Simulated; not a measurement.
Cr3Ni under changes of volume

One of the cells (11.524 Å³/atom); the others are scaled copies at fixed shape and fractional positions:

```
CELL_PARAMETERS angstrom
-1.79495 1.79495 3.57695
1.79495 -1.79495 3.57695
1.79495 1.79495 -3.57695
ATOMIC_POSITIONS crystal
Ni 0.00000 0.00000 0.00000
Cr 0.25000 0.75000 0.50000
Cr 0.75000 0.25000 0.50000
Cr 0.50000 0.50000 0.00000
```

The cell comes from a database or a generator and needn't be the stable form of this composition.

| Quantity | Value |
| --- | --- |
| Program | unnamed code |
| Functional | PBE |
| Potentials or basis | built-in PAW |
| Cutoff | 420 eV (not typed: the program's choice for these potentials) |
| k mesh | 10 × 10 × 10 |
| Occupations | fermi-dirac, width 0.05 eV |
| Spin | collinear spin, ferromagnetic start |
| Starting moments | [1.0, 3.0, 3.0, 3.0] μB |

```csv
volume (Å³/atom),energy over the lowest point (meV/atom),pressure (GPa),moment (μB per cell)
10.833,29.98,15.6,0.62
11.063,12.03,9.5,0.65
11.294,2.33,4.1,0.68
11.524,0.00,-0.7,0.70
11.755,4.26,-5.0,0.72
11.985,14.40,-8.9,0.74
12.216,?,?,?
```

Question: What does the run at 12.216 Å³/atom give?

Answer: Energy over the lowest point 29.75 meV/atom; pressure -12.3 GPa; moment 0.74 μB per cell.

Worked out: A Birch-Murnaghan fit of order 3 (a polynomial in V^(-2/3)) to the other rows has its minimum at 11.49 Å³/atom with B0 = V·E''(V) = 232 GPa and B' = 4.6 at fixed shape and positions, which overstates the stiffness. It gives 29.83 meV/atom at 12.216 Å³/atom, against the run's 29.75, and -dE/dV = -12.4 GPa, against -12.3. A straight line through the other rows of the moment, of slope 0.103 μB per Å³/atom, extrapolates to 0.77 μB, against the run's 0.74.

Energies are extrapolated to zero smearing.

Caveats: the starting moments weren't kept.

Run times: 7 timed runs behind this (PBE single point; inputs of 4 atoms) took 20 to 56 s of wall time each (median 25 s), on 2 threads of Arm Neoverse V2. Launch command: `dft run input.yaml --threads 2 --pin off --max-ram 5120MiB --backend cpu --events-out ev --progress --plain --runs-dir out`. The hosts were shared, and the program was a development build.
